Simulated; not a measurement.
# Co3W: the cost of one run

Program: an electronic-structure code. Level of theory: DFT PBE, scalar-relativistic, plane waves, PAW. These are calculated values, not measurements.

30 further runs of the same task are left out: 3 that didn't finish, 27 set aside as unsound or not needed.

### Step 1. The starting structure

Symmetry: Pm-3m, No. 221, cubic system. The conventional cell has a = 3.567 Å, b = 3.567 Å, c = 3.567 Å, α = 90.00°, β = 90.00°, γ = 90.00°. Around Co (site symmetry 4/mmm) lie 8 Co at 2.52 Å and 4 W at 2.52 Å. Around W (site symmetry m-3m) lie 12 Co at 2.52 Å.

Structure file:

```xyz
4
Lattice="3.5669 0.0000 0.0000 0.0000 3.5669 0.0000 0.0000 0.0000 3.5669" Properties=species:S:1:pos:R:3 pbc="T T T"
Co    1.7834    1.7834    0.0000
Co    1.7834    0.0000    1.7834
Co    0.0000    1.7834    1.7834
W     0.0000    0.0000    0.0000
```

The structure comes from the Materials Project (structure only).

### Step 5. Setting up the map

The energy is mapped over volume and a fixed ferromagnetic moment.

First coordinate, volume per atom: 7 values from 8.71 to 14.52 Å³. Second coordinate, total spin moment of the cell, held fixed: 9 values from 0.00 to 6.60 μB.

Nothing else is relaxed (shape and fractional coordinates fixed). Points are written as (first, second).

(The set-up runs are not shown.)

### Step 6. The run at (8.71 Å³, 4.95 μB)

Contents of input.yaml:

```yaml
crystal:
  lattice:
    - [3.2661992019, 0.0, 0.0]
    - [0.0, 3.2661992019, 0.0]
    - [0.0, 0.0, 3.2661992019]
  atoms:
    - { symbol: Co, position: [0.5, 0.5, 0.0], spin: 1.65 }
    - { symbol: Co, position: [0.5, 0.0, 0.5], spin: 1.65 }
    - { symbol: Co, position: [0.0, 0.5, 0.5], spin: 1.65 }
    - { symbol: W, position: [0.0, 0.0, 0.0] }
basis:
  ecutwfc: 520.0
kpoints:
  mp_grid: { grid: [12, 12, 12] }
hamiltonian:
  xc: pbe
scf:
  occupations: { method: gaussian, width: 0.15 }
  lower_state_search: "off"
output:
  forces: true
  stress: true
  eigenvalues: true
  populations: true
magnetization:
  spin_polarized: true
  initial_magnetization: 4.95
  spin_locking: { lock_magnetization: hard }
```

Command:

```bash
$ dft run input.yaml --threads 4 --pin off --max-ram 8192MiB --backend cpu --events-out ev --progress --plain --runs-dir out
```

**Question.** How long does this run take on 4 threads of Arm Neoverse V1, shared host, and how much memory does it need?

About 7.5 s, with a peak of 0.54 GiB.
